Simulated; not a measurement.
# Ba2MgH6: candidate structures, part 3 of 4

Aim: relax 2 candidate structures of Ba2MgH6 by the same steps and rank them by energy.

DFT PBE, scalar-relativistic, plane waves, PAW. Earlier steps stand in the parts before.

## Step 7: A loose first relaxation (candidate B)

Input file input.yaml:

```yaml
crystal:
  lattice:
    - [0.0, 4.014542228, 4.014542228]
    - [4.014542228, 0.0, 4.014542228]
    - [4.014542228, 4.014542228, 0.0]
  atoms:
    - { symbol: Ba, position: [0.25, 0.25, 0.25] }
    - { symbol: Ba, position: [0.75, 0.75, 0.75] }
    - { symbol: Mg, position: [0.0, 0.0, 0.0] }
    - { symbol: H, position: [0.798, 0.202, 0.202] }
    - { symbol: H, position: [0.202, 0.798, 0.202] }
    - { symbol: H, position: [0.202, 0.798, 0.798] }
    - { symbol: H, position: [0.798, 0.202, 0.798] }
    - { symbol: H, position: [0.202, 0.202, 0.798] }
    - { symbol: H, position: [0.798, 0.798, 0.202] }
basis:
  ecutwfc: 420
kpoints:
  mp_grid: { grid: [4, 4, 4] }
hamiltonian:
  xc: pbe
scf:
  occupations: { method: gaussian, width: 0.1 }
  lower_state_search: "off"
output:
  forces: true
  stress: true
  eigenvalues: true
relax:
  adjacent_minimum: "off"
  f_tol: 0.04
  max_steps: 70
  cell: { stress_tol: 0.4 }
```

Started as:

```bash
$ dft run input.yaml --threads 1 --pin off --max-ram 2560MiB --backend cpu --events-out ev --progress --plain --runs-dir out
```

Log:

```text
Warning: RAYON_NUM_THREADS=1 ignored (pool sized by the plan → 1); use --threads N
Engine: dft, x86_64-unknown-linux-gnu
Pseudopotentials: kind: paw
Pseudopotential: Ba, paw, valence charge 10, recommended cutoff 420 eV (normal), Ba.paw
Pseudopotential: Mg, paw, valence charge 10, recommended cutoff 420 eV (normal), Mg.paw
Pseudopotential: H, paw, valence charge 1, recommended cutoff 420 eV (normal), H.paw
Functional definition: PBE
  parameter kappa = 0.804
  parameter beta = 0.06672455060314922
  exchange = pbe_x(kappa = kappa, mu = beta*pi^2/3)
  correlation = pbe_c(beta = beta)
Crystal: 9 atoms, lattice volume = 129.401 Å³
Basis set: ecut = 420 eV, 2637 PW (Γ), exchange–correlation on 80×80×80 points (8 copies of the dense FFT grid, shifted against one another)
Bands: 27, of which v1, the nominal top of the filled ones, is band 18 counted from 1 (17 counted from 0)
Symmetry: 48 space group operations
Space group: Fm-3m (ITA 225), of the structure as read, at distance tolerance 5.1e-5 Å
k-points: 8 of 64
Non-local potential: Ba, projectors of the file, l = 0: 3, l = 1: 2, l = 2: 2, l = 3: 2
Non-local potential: Mg, projectors of the file, l = 0: 3, l = 1: 2, l = 2: 1
Non-local potential: H, projectors of the file, l = 0: 2, l = 1: 1
PAW form: soft (Blöchl's): semilocal exchange-correlation on the pseudo side does not see the compensation charge
PAW one-centre angular grid: Ba, 194 points (default); XC on 64 Gauss nodes
PAW one-centre angular grid: Mg, 110 points (default); XC on 64 Gauss nodes
PAW one-centre angular grid: H, 110 points (default); XC on 64 Gauss nodes
Initial density: superposition of atomic densities (neutral atoms: chi_scale 0, normalization atom), corrected by the library's trained network
Initial wavefunctions: pseudopotential atomic-orbital guess
Functional: x = pbe(κ = 0.804, μ = 0.2195149727645171), c = pbe(β = 0.06672455060314922)
SCF iter   1: F=—  HF=-13919.917084 eV  |F-HF|=—  |Δ(HF+E_count)|=         —  Δρ=1.02e-3  dr2=2.15e-3  ethr=1.77e-3  ⟨swp⟩=8.6  Hψ=1268  notcnv=0
preconditioner: auto → none  [insulator: Δε(μ)=2.279 eV  Ē_g=11.928 eV  σ=0.100 eV  W_gap=1.00  n_scr=14 (ndim 8)  ℏωp=16.0 eV  f_vac=0.025  D(μ)=0.00/eV (n_scr^D=0)  ε∞_Penn≈2.8]
SCF iter   2: F=—  HF=-13919.919354 eV  |F-HF|=—  |Δ(HF+E_count)|=   2.27e-3  Δρ=5.54e-4  dr2=4.44e-4  ethr=5.97e-6  ⟨swp⟩=2.0  Hψ=413  notcnv=0
SCF iter   3: F=—  HF=-13919.920534 eV  |F-HF|=—  |Δ(HF+E_count)|=   1.18e-3  Δρ=1.43e-4  dr2=2.54e-5  ethr=1.23e-6  ⟨swp⟩=2.0  Hψ=334  notcnv=0
SCF iter   4: F=—  HF=-13919.920584 eV  |F-HF|=—  |Δ(HF+E_count)|=   4.94e-5  Δρ=2.94e-5  dr2=2.82e-6  ethr=7.06e-8  ⟨swp⟩=2.0  Hψ=339  notcnv=0
SCF iter   5: F=—  HF=-13919.920587 eV  |F-HF|=—  |Δ(HF+E_count)|=   3.20e-6  Δρ=1.71e-5  dr2=3.87e-7  ethr=7.82e-9  ⟨swp⟩=3.0  Hψ=343  notcnv=0
SCF iter   6: F=-13919.920587 eV  HF=-13919.920587 eV  |F-HF|=9.14e-9  |Δ(HF+E_count)|=   1.55e-8  Δρ=2.21e-6  dr2=6.27e-9  ethr=2.78e-10  ⟨swp⟩=10.2  Hψ=1221  notcnv=0
SCF 1 converged in 6 iterations: F = -13919.920587 eV  dr2 = 6.27e-9
relax step   1: F+E_penalty+E_count = -13919.92058674 eV  Δ(F+E_penalty+E_count) = +0.000e0 eV  max|allowed force component| = 2.660e0 eV/Å  Δτ_max = 0.0000 Å  P = +7.962 GPa  Ω = 129.401 Å³  (6 SCF iters, dr2 threshold 1.00e-7 eV, accepted)
Crystal: 9 atoms, lattice volume = 124.536 Å³
Basis set: ecut = 420 eV, 2421 PW (Γ), exchange–correlation on 80×80×80 points (8 copies of the dense FFT grid, shifted against one another)
Initial density: handed on by an earlier stage of this run
Initial wavefunctions: those handed on with the density
iter 1 solved again at ethr=1.30e-3 eV; its pass at ethr=3.10e-3 eV (dr2=4.70e-1 eV) is discarded
SCF iter   1: F=—  HF=-13921.815611 eV  |F-HF|=—  |Δ(HF+E_count)|=         —  Δρ=1.74e-2  dr2=4.70e-1  ethr=1.30e-3  ⟨swp⟩=1.0  Hψ=1312  notcnv=0
preconditioner: auto → none  [insulator: Δε(μ)=2.391 eV  Ē_g=11.973 eV  σ=0.100 eV  W_gap=1.00  n_scr=14 (ndim 8)  ℏωp=16.3 eV  f_vac=0.002  D(μ)=0.00/eV (n_scr^D=0)  ε∞_Penn≈2.9]
SCF iter   2: F=—  HF=-13921.668025 eV  |F-HF|=—  |Δ(HF+E_count)|=   1.48e-1  Δρ=6.13e-3  dr2=1.91e-2  ethr=1.30e-3  ⟨swp⟩=3.0  Hψ=386  notcnv=0
SCF iter   3: F=—  HF=-13921.669555 eV  |F-HF|=—  |Δ(HF+E_count)|=   1.53e-3  Δρ=2.48e-3  dr2=2.80e-3  ethr=5.30e-5  ⟨swp⟩=2.4  Hψ=385  notcnv=0  defer=1
SCF iter   4: F=—  HF=-13921.670570 eV  |F-HF|=—  |Δ(HF+E_count)|=   1.01e-3  Δρ=3.53e-4  dr2=6.98e-5  ethr=7.79e-6  ⟨swp⟩=1.0  Hψ=206  notcnv=0  defer=1
SCF iter   5: F=—  HF=-13921.670599 eV  |F-HF|=—  |Δ(HF+E_count)|=   2.86e-5  Δρ=3.43e-5  dr2=9.04e-7  ethr=1.94e-7  ⟨swp⟩=2.2  Hψ=286  notcnv=0  defer=1
SCF iter   6: F=-13921.670599 eV  HF=-13921.670599 eV  |F-HF|=1.67e-8  |Δ(HF+E_count)|=   3.08e-7  Δρ=7.27e-6  dr2=3.78e-8  ethr=2.50e-9  ⟨swp⟩=7.4  Hψ=1103  notcnv=0
SCF 2 converged in 6 iterations: F = -13921.670599 eV  dr2 = 3.78e-8
relax step   2: F+E_penalty+E_count = -13921.67059891 eV  Δ(F+E_penalty+E_count) = -1.750e0 eV  max|allowed force component| = 8.206e-1 eV/Å  Δτ_max = 0.1947 Å  P = +4.684 GPa  Ω = 124.536 Å³  energy of the carried Pulay correction = +3.121e-3 eV  (6 SCF iters, dr2 threshold 9.00e-7 eV, accepted)
Crystal: 9 atoms, lattice volume = 133.496 Å³
iter 1 solved again at ethr=2.96e-4 eV; its pass at ethr=3.10e-3 eV (dr2=1.07e-1 eV) is discarded
SCF iter   1: F=—  HF=-13922.008668 eV  |F-HF|=—  |Δ(HF+E_count)|=         —  Δρ=7.72e-3  dr2=1.07e-1  ethr=2.96e-4  ⟨swp⟩=1.1  Hψ=1328  notcnv=0
preconditioner: auto → Resta (q_TF=auto, 2.193 Å⁻¹)  ε∞=2.8  [insulator: Δε(μ)=2.286 eV  Ē_g=11.838 eV  σ=0.100 eV  W_gap=1.00  n_scr=26 (ndim 8)  ℏωp=15.7 eV  f_vac=0.009  D(μ)=0.00/eV (n_scr^D=0)  ε∞_Penn≈2.8]
SCF iter   2: F=—  HF=-13921.979405 eV  |F-HF|=—  |Δ(HF+E_count)|=   2.93e-2  Δρ=3.33e-3  dr2=2.05e-2  ethr=2.96e-4  ⟨swp⟩=2.1  Hψ=300  notcnv=0
SCF iter   3: F=—  HF=-13921.973853 eV  |F-HF|=—  |Δ(HF+E_count)|=   5.55e-3  Δρ=3.33e-4  dr2=2.17e-4  ethr=5.71e-5  ⟨swp⟩=2.0  Hψ=297  notcnv=0
SCF iter   4: F=—  HF=-13921.973999 eV  |F-HF|=—  |Δ(HF+E_count)|=   1.47e-4  Δρ=7.93e-5  dr2=2.13e-5  ethr=6.02e-7  ⟨swp⟩=2.0  Hψ=319  notcnv=0
SCF iter   5: F=-13921.974023 eV  HF=-13921.974022 eV  |F-HF|=1.25e-6  |Δ(HF+E_count)|=   2.27e-5  Δρ=1.85e-5  dr2=5.89e-7  ethr=2.50e-9  ⟨swp⟩=7.0  Hψ=1267  notcnv=0
SCF 3 converged in 5 iterations: F = -13921.974023 eV  dr2 = 5.89e-7
relax step   3: F+E_penalty+E_count = -13921.97402314 eV  Δ(F+E_penalty+E_count) = -3.034e-1 eV  max|allowed force component| = 2.448e-1 eV/Å  Δτ_max = 0.0555 Å  P = +0.454 GPa  Ω = 133.496 Å³  energy of the carried Pulay correction = -2.538e-3 eV  (5 SCF iters, dr2 threshold 9.00e-7 eV, accepted)
Crystal: 9 atoms, lattice volume = 132.791 Å³
iter 1 solved again at ethr=4.64e-5 eV; its pass at ethr=3.10e-3 eV (dr2=1.67e-2 eV) is discarded
SCF iter   1: F=—  HF=-13922.009847 eV  |F-HF|=—  |Δ(HF+E_count)|=         —  Δρ=2.90e-3  dr2=1.65e-2  ethr=4.64e-5  ⟨swp⟩=1.0  Hψ=1101  notcnv=0
preconditioner: auto → Resta (q_TF=auto, 2.195 Å⁻¹)  ε∞=2.8  [insulator: Δε(μ)=2.393 eV  Ē_g=11.841 eV  σ=0.100 eV  W_gap=1.00  n_scr=26 (ndim 8)  ℏωp=15.8 eV  f_vac=0.004  D(μ)=0.00/eV (n_scr^D=0)  ε∞_Penn≈2.8]
SCF iter   2: F=—  HF=-13922.005620 eV  |F-HF|=—  |Δ(HF+E_count)|=   4.23e-3  Δρ=1.37e-3  dr2=3.39e-3  ethr=4.58e-5  ⟨swp⟩=1.9  Hψ=242  notcnv=0
SCF iter   3: F=—  HF=-13922.004654 eV  |F-HF|=—  |Δ(HF+E_count)|=   9.66e-4  Δρ=5.87e-5  dr2=3.24e-6  ethr=9.42e-6  ⟨swp⟩=2.0  Hψ=263  notcnv=0
SCF iter   4: F=—  HF=-13922.004649 eV  |F-HF|=—  |Δ(HF+E_count)|=   5.04e-6  Δρ=1.95e-5  dr2=3.44e-7  ethr=2.50e-9  ⟨swp⟩=9.1  Hψ=1284  notcnv=0
SCF iter   5: F=-13922.004649 eV  HF=-13922.004649 eV  |F-HF|=1.20e-8  |Δ(HF+E_count)|=   1.25e-7  Δρ=2.63e-6  dr2=1.62e-8  ethr=9.55e-10  ⟨swp⟩=2.0  Hψ=729  notcnv=0
SCF 4 converged in 5 iterations: F = -13922.004649 eV  dr2 = 1.62e-8
relax step   4: F+E_penalty+E_count = -13922.00464873 eV  Δ(F+E_penalty+E_count) = -3.063e-2 eV  max|allowed force component| = 3.611e-2 eV/Å  Δτ_max = 0.0373 Å  P = +0.090 GPa  Ω = 132.791 Å³  energy of the carried Pulay correction = -2.106e-3 eV  (5 SCF iters, dr2 threshold 9.00e-7 eV, accepted)
Initial wavefunctions: pseudopotential atomic-orbital guess (no wavefunctions were taken with the density)
iter 1 solved again at ethr=4.55e-7 eV; its pass at ethr=3.10e-3 eV (dr2=1.64e-4 eV) is discarded
SCF iter   1: F=—  HF=-13922.006222 eV  |F-HF|=—  |Δ(HF+E_count)|=         —  Δρ=1.39e-4  dr2=9.74e-7  ethr=4.55e-7  ⟨swp⟩=3.1  Hψ=1833  notcnv=0
preconditioner: auto → Resta (q_TF=auto, 2.195 Å⁻¹)  ε∞=2.8  [insulator: Δε(μ)=2.416 eV  Ē_g=11.846 eV  σ=0.100 eV  W_gap=1.00  n_scr=26 (ndim 8)  ℏωp=15.8 eV  f_vac=0.004  D(μ)=0.00/eV (n_scr^D=0)  ε∞_Penn≈2.8]
SCF iter   2: F=—  HF=-13922.006502 eV  |F-HF|=—  |Δ(HF+E_count)|=   2.80e-4  Δρ=7.04e-5  dr2=2.35e-7  ethr=2.71e-9  ⟨swp⟩=2.0  Hψ=348  notcnv=0
SCF iter   3: F=-13922.006598 eV  HF=-13922.006598 eV  |F-HF|=1.23e-7  |Δ(HF+E_count)|=   9.63e-5  Δρ=3.29e-6  dr2=2.47e-9  ethr=1.60e-11  ⟨swp⟩=6.1  Hψ=1174  notcnv=0
SCF 5 converged in 3 iterations: F = -13922.006598 eV  dr2 = 2.47e-9
relax step   5: F+E_penalty+E_count = -13922.00659803 eV  Δ(F+E_penalty+E_count) = -1.949e-3 eV  max|allowed force component| = 3.614e-2 eV/Å  Δτ_max = 0.0000 Å  P = +0.088 GPa  Ω = 132.791 Å³  stress off target by 8.83e-2 GPa  SCF on the basis re-selected at this cell (its energy is not comparable with the rows above)  (3 SCF iters)
basis re-selected at this cell: Δ(F+E_penalty+E_count) = -1.949e-3 eV, ΔP = -0.002 GPa vs the last step (what re-selecting the basis moved, of the pressure what is left beyond the Pulay correction that the steps carried, after the strain that the cell walked since its last selection, with what the two solves' SCF thresholds leave and, on support functions, any second-order correction that the steps lacked; it is no measure of the basis error at this ecutwfc). This SCF's stress stands 8.83e-2 GPa from its target on what of the cell is left free (relax.cell.stress_tol is 4.00e-1 GPa) and its largest allowed force component is 3.61e-2 eV/Å (relax.f_tol is 4.00e-2 eV/Å): within both
SCF converged after 3 iterations
Free energy (F): -13922.006598 eV
Harris-Foulkes:  -13922.006598 eV  (|F-HF|=1.23e-7)
Internal energy: -13922.006598 eV  (E = F + TS)
E sigma→0 (E₀):  -13922.006598 eV
Fermi energy:    6.233973 eV
--- Per-component energies (eV) ---
  E_band       = -476.869498
  E_kinetic    = 494.102360
  E_local      = -2502.908017  (includes V_loc(G=0)·N_el)
  E_nonlocal   = 216.860530
  E_hartree    = 898.617627
  E_xc         = -421.148915
  E_vxc        = -381.045341  (∫ρ·V_xc dr)
  E_paw        = -10745.852482  (= ΣΔE_a)
  E_vpaw       = -101.108027  (= ΣTr[D̂ρ^β])
  E_aug_tail   = -0.006967  (compensation charges beyond the density's cutoff)
  E_ewald      = -1861.670735
  E_smearing   = -0.000000  (= −TS)
  E_closure    = 0.000000  (closes the sum)
  Σ components = -13922.006598   (vs F -13922.006598, Δ=0.00e0)
--- Forces (eV/Å), atoms counted from 1 ---
  atom   1  Ba     0.00000000     0.00000000     0.00000000
  atom   2  Ba    -0.00000000    -0.00000000    -0.00000000
  atom   3  Mg     0.00000000    -0.00000000    -0.00000000
  atom   4  H      0.03613653     0.00000000     0.00000000
  atom   5  H      0.00000000     0.03613653     0.00000000
  atom   6  H     -0.03613653    -0.00000000    -0.00000000
  atom   7  H     -0.00000000    -0.03613653    -0.00000000
  atom   8  H      0.00000000     0.00000000     0.03613653
  atom   9  H     -0.00000000    -0.00000000    -0.03613653
  max |Σ_I F_I| component: 6.94e-18 eV/Å
--- Stress (GPa, compression-positive) ---
        0.088309       0.000000       0.000000
        0.000000       0.088309       0.000000
        0.000000       0.000000       0.088309
  P = ⅓ Tr σ = 0.0883 GPa (0.883 kbar)
--- Band table (eV; the first three rows and the last of 8) ---
  k-point 0: bands = ["-68.3590", "-35.1141", "-35.1141", "-35.1141", "-21.5324", "-21.3915", "-6.9162", "-6.9162", "-6.9162", "-6.4763", "-6.4763", "-6.4763", "0.0483", "2.6475", "2.6475", "2.6475", "4.1198", "4.1198", "8.8207", "10.6931", "10.6931", "11.4727", "11.4727", "11.4727", "11.6988", "11.6988", "11.6988"]
  k-point 1: bands = ["-68.3590", "-35.1141", "-35.1141", "-35.1141", "-21.5109", "-21.4113", "-6.9035", "-6.8666", "-6.8666", "-6.6094", "-6.5569", "-6.5569", "0.5477", "2.5954", "2.9696", "2.9696", "4.2092", "4.2092", "9.3797", "9.7157", "9.7157", "9.7519", "10.4293", "10.5126", "10.5126", "11.5036", "11.5036"]
  k-point 2: bands = ["-68.3590", "-35.1141", "-35.1141", "-35.1141", "-21.4603", "-21.4601", "-6.8348", "-6.7921", "-6.7339", "-6.7339", "-6.7203", "-6.7203", "1.1737", "2.4851", "3.4496", "3.4496", "4.1576", "4.1576", "8.6434", "8.7044", "9.2481", "9.2481", "9.4062", "9.4062", "11.9458", "11.9458", "12.2637"]
  k-point 7: bands = ["-68.3590", "-35.1141", "-35.1141", "-35.1141", "-21.4593", "-21.4593", "-7.1625", "-7.1252", "-6.7501", "-6.7501", "-6.3831", "-6.3768", "1.4543", "3.0561", "3.0561", "3.3184", "3.9027", "4.5382", "8.0959", "8.0959", "9.3612", "9.3612", "10.1680", "10.2987", "10.8561", "10.9570", "11.0869"]
--- Relaxed structure (4 steps of the walk, 4 accepted, 1 SCFs on fresh bases) ---
  F+E_penalty+E_count = -13922.00659803 eV   max|allowed force component| = 3.614e-2 eV/Å   (the final SCF, on the basis selected at the relaxed cell)
  cell:  # Å, volume = 132.7906 Å³
    - [9.147785102807864e-34, 4.049292078492298, 4.049292078492298]
    - [4.049292078492298, 6.034831251460715e-34, 4.049292078492298]
    - [4.049292078492298, 4.049292078492298, 6.60806060516147e-35]
  atoms:
    - { symbol: Ba, position: [0.25, 0.25, 0.25] }
    - { symbol: Ba, position: [0.75, 0.75, 0.75] }
    - { symbol: Mg, position: [-1.3443419384594229e-18, -7.681953934053854e-19, 7.681953934053871e-19] }
    - { symbol: H, position: [0.7621901128068704, 0.23780988719312962, 0.23780988719312957] }
    - { symbol: H, position: [0.23780988719312962, 0.7621901128068704, 0.23780988719312957] }
    - { symbol: H, position: [0.23780988719312968, 0.7621901128068703, 0.7621901128068704] }
    - { symbol: H, position: [0.7621901128068703, 0.23780988719312968, 0.7621901128068704] }
    - { symbol: H, position: [0.23780988719312965, 0.23780988719312965, 0.7621901128068703] }
    - { symbol: H, position: [0.7621901128068703, 0.7621901128068703, 0.23780988719312968] }
```

Run time: 14 s. Hardware: 1 thread of Intel Xeon at 2.70GHz, shared host; peak memory 0.41 GiB.

Relaxation path:

| step | E - E(step 1) (eV/cell) | largest force component (eV/Å) | pressure (GPa) | volume (Å³) |
| --- | --- | --- | --- | --- |
| 1 | 0.0000 | 2.6600 | 7.96 | 129.40 |
| 2 | -1.7500 | 0.8206 | 4.68 | 124.54 |
| 3 | -2.0534 | 0.2448 | 0.45 | 133.50 |
| 4 | -2.0841 | 0.0361 | 0.09 | 132.79 |
| 5 | -2.0860 | 0.0361 | 0.09 | 132.79 |

Step 1 is the start. Step 5 repeats the geometry before it on a plane-wave basis chosen anew for that cell, so its energy need not be comparable with the rows above.

Lengths and angles in the start's conventional setting:

|  | before | after | change |
| --- | --- | --- | --- |
| a (Å) | 8.029 | 8.099 | +0.9 % |
| b (Å) | 8.029 | 8.099 | +0.9 % |
| c (Å) | 8.029 | 8.099 | +0.9 % |
| volume (Å³/atom) | 14.38 | 14.75 | +2.6 % |
| shortest distance (Å) | 1.622 | 1.926 | +18.7 % |
| space group (0.01 Å) | Fm-3m | Fm-3m | same |

Forces and stress were held to the start's 48 operations: a distortion of lower symmetry was not tested.

(Continued in part 4 of 4.)
